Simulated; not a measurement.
# TiBe2 (Fd-3m): equation of state with a fit in Python

Where is the equilibrium volume of TiBe2 (Fd-3m), and how stiff is it? The task is an equation of state with a fit, for TiBe2 (Fd-3m).

All numbers are computed with the Python package of the program. Level of theory: DFT PBE, plane waves, PAW.

## 1. Starting point

It takes space group Fd-3m (No. 227, cubic). Conventional cell: a = 6.438 Å, b = 6.438 Å, c = 6.438 Å, α = 90.00°, β = 90.00°, γ = 90.00°. Ti (site symmetry -43m) has 12 Be at 2.67 Å and 4 Ti at 2.79 Å as nearest neighbours. Be (site symmetry -3m) is surrounded by 6 Be at 2.28 Å.

The script holds or builds the structure itself.

## 2. Script

File eos_tibe2.py:

```python
import dft as az
import numpy as np
from scipy.optimize import curve_fit

vectors0 = np.array([
    [0.0, 3.21886, 3.21886],
    [3.21886, 0.0, 3.21886],
    [3.21886, 3.21886, 0.0],
])
sites = [
    ("Ti", [0.25, 0.25, 0.25]),
    ("Ti", [0.0, 0.0, 0.0]),
    ("Be", [0.625, 0.125, 0.625]),
    ("Be", [0.625, 0.625, 0.125]),
    ("Be", [0.125, 0.625, 0.625]),
    ("Be", [0.625, 0.625, 0.625]),
]


def build(cell):
    crystal = az.Crystal(lattice=az.Lattice.of(cell))
    for symbol, position in sites:
        crystal = crystal.atom(symbol, position)
    return crystal

def vinet(v, e0, v0, b0, b1):
    eta = (v / v0) ** (1 / 3)
    return e0 + 2 * b0 * v0 / (b1 - 1) ** 2 * (2 - (5 + 3 * b1 * (eta - 1) - 3 * eta) * np.exp(-1.5 * (b1 - 1) * (eta - 1)))

volumes, energies, pressures = [], [], []
for scale in np.linspace(0.94, 1.06, 7):
    cell = vectors0 * scale ** (1 / 3)
    calculation = (
        build(cell).calculation()
        .occupations("fermi_dirac", width=0.05)
        .functional(az.Functional.PBE)
        .basis(500)
        .kpoints(6, 6, 6)
        .stress()
    )
    rep = calculation.run().report
    volumes.append(abs(np.linalg.det(cell)) / len(sites))
    energies.append(rep["free_energy_ev"] / len(sites))
    pressures.append(np.trace(rep["stress_gpa"]) / 3)
    print(f"V = {volumes[-1]:8.4f} A^3/atom  F = {energies[-1]:.5f} eV/atom  P = {pressures[-1]:8.3f} GPa")

guess = (min(energies), volumes[int(np.argmin(energies))], 0.5, 4.5)
(e0, v0, b0, b1), _ = curve_fit(vinet, np.array(volumes), np.array(energies), p0=guess, maxfev=20000)
print(f"Vinet fit: V0 = {v0:.4f} A^3/atom, B0 = {160.21766 * b0:.1f} GPa, B1 = {b1:.2f}")
print("largest residual", round(1000 * float(np.abs(vinet(np.array(volumes), e0, v0, b0, b1) - energies).max()), 3), "meV/atom")
```

## 3. The input behind the calls

The package turns the script's settings into the engine's input (first run):

```yaml
crystal:
  lattice:
    - [0.0, 3.153150541900172, 3.153150541900172]
    - [3.153150541900172, 0.0, 3.153150541900172]
    - [3.153150541900172, 3.153150541900172, 0.0]
  atoms:
    - { symbol: Ti, position: [0.25, 0.25, 0.25] }
    - { symbol: Ti, position: [0.0, 0.0, 0.0] }
    - { symbol: Be, position: [0.625, 0.125, 0.625] }
    - { symbol: Be, position: [0.625, 0.625, 0.125] }
    - { symbol: Be, position: [0.125, 0.625, 0.625] }
    - { symbol: Be, position: [0.625, 0.625, 0.625] }
basis:
  ecutwfc: 500.0
kpoints:
  mp_grid:
    grid: [6, 6, 6]
hamiltonian:
  xc: pbe
scf:
  occupations:
    method: fermi_dirac
    width: 0.05
output:
  stress: true
```

## 4. Launch

The run is started by

```sh
$ python eos_tibe2.py
```

The program printed:

```text
V =  10.4499 A^3/atom  F = -895.22215 eV/atom  P =    7.277 GPa
V =  10.6723 A^3/atom  F = -895.23013 eV/atom  P =    4.263 GPa
V =  10.8946 A^3/atom  F = -895.23410 eV/atom  P =    1.506 GPa
V =  11.1169 A^3/atom  F = -895.23442 eV/atom  P =   -1.015 GPa
V =  11.3393 A^3/atom  F = -895.23139 eV/atom  P =   -3.320 GPa
V =  11.5616 A^3/atom  F = -895.22529 eV/atom  P =   -5.428 GPa
V =  11.7839 A^3/atom  F = -895.21641 eV/atom  P =   -7.356 GPa
Vinet fit: V0 = 11.0250 A^3/atom, B0 = 124.0 GPa, B1 = 3.44
largest residual 0.0 meV/atom
```

Wall time 16 s (1 thread, shared host).

## 5. What changed from run to run

The engine's inputs for some of the other runs:

Run 3, against run 1:

```diff
@@ -3,3 +3,3 @@
-    - [0.0, 3.153150541900172, 3.153150541900172]
-    - [3.153150541900172, 0.0, 3.153150541900172]
-    - [3.153150541900172, 3.153150541900172, 0.0]
+    - [0.0, 3.1972562618184925, 3.1972562618184925]
+    - [3.1972562618184925, 0.0, 3.1972562618184925]
+    - [3.1972562618184925, 3.1972562618184925, 0.0]
```

Run 4, against run 1:

```diff
@@ -3,3 +3,3 @@
-    - [0.0, 3.153150541900172, 3.153150541900172]
-    - [3.153150541900172, 0.0, 3.153150541900172]
-    - [3.153150541900172, 3.153150541900172, 0.0]
+    - [0.0, 3.21886, 3.21886]
+    - [3.21886, 0.0, 3.21886]
+    - [3.21886, 3.21886, 0.0]
```

Run 6, against run 1:

```diff
@@ -3,3 +3,3 @@
-    - [0.0, 3.153150541900172, 3.153150541900172]
-    - [3.153150541900172, 0.0, 3.153150541900172]
-    - [3.153150541900172, 3.153150541900172, 0.0]
+    - [0.0, 3.2612182785806154, 3.2612182785806154]
+    - [3.2612182785806154, 0.0, 3.2612182785806154]
+    - [3.2612182785806154, 3.2612182785806154, 0.0]
```

Lines on the test bed's own set-up are left out of the output.

## 6. The runs side by side

The 7 runs, in the order started:

```
run  volume (Å³/atom)  energy from run 4 (meV/atom)  pressure (GPa)  SCF cycles  CPU time (s)
  1            10.450                         12.27            7.28           6           1.8
  2            10.672                          4.29            4.26           6           1.7
  3            10.895                          0.31            1.51           6           1.9
  4            11.117                          0.00           -1.01           6             2
  5            11.339                          3.03           -3.32           6             2
  6            11.562                          9.12           -5.43           6           1.8
  7            11.784                         18.01           -7.36           6           1.9
```

Energies are free energies F = E - TS of the smeared occupations. 

## 7. Outcome

| quantity | value |
| --- | --- |
| runs compared | 7 |
| range of energy | 18.01 meV/atom |
| lowest point, volume (Å³/atom) | 11.117 |
| equilibrium volume (fit) | 11.03 Å³/atom |
| bulk modulus (fit) | 124 GPa |

In words: A third-order Birch-Murnaghan fit through the 7 points (the script's own form differs a little) has its minimum at 11.03 Å³ an atom, 0.8 % below the typed cell, with a bulk modulus of 124 GPa and dB/dP = 3.4. From that minimum the energy rises by 12.6 meV an atom on the compressed side and 18.3 meV on the expanded side. What to keep in mind:
- Shape and fractional positions are held along the curve, so the bulk modulus is an upper value where they are free to relax.
- The mesh is modest for a metal, so energies can be off by several to tens of meV an atom and pressures by half a GPa or more; differences at equal mesh fare better.
- Pressure is positive in compression.
- The structure comes from a database of computed cells and needn't be a stable or known phase.
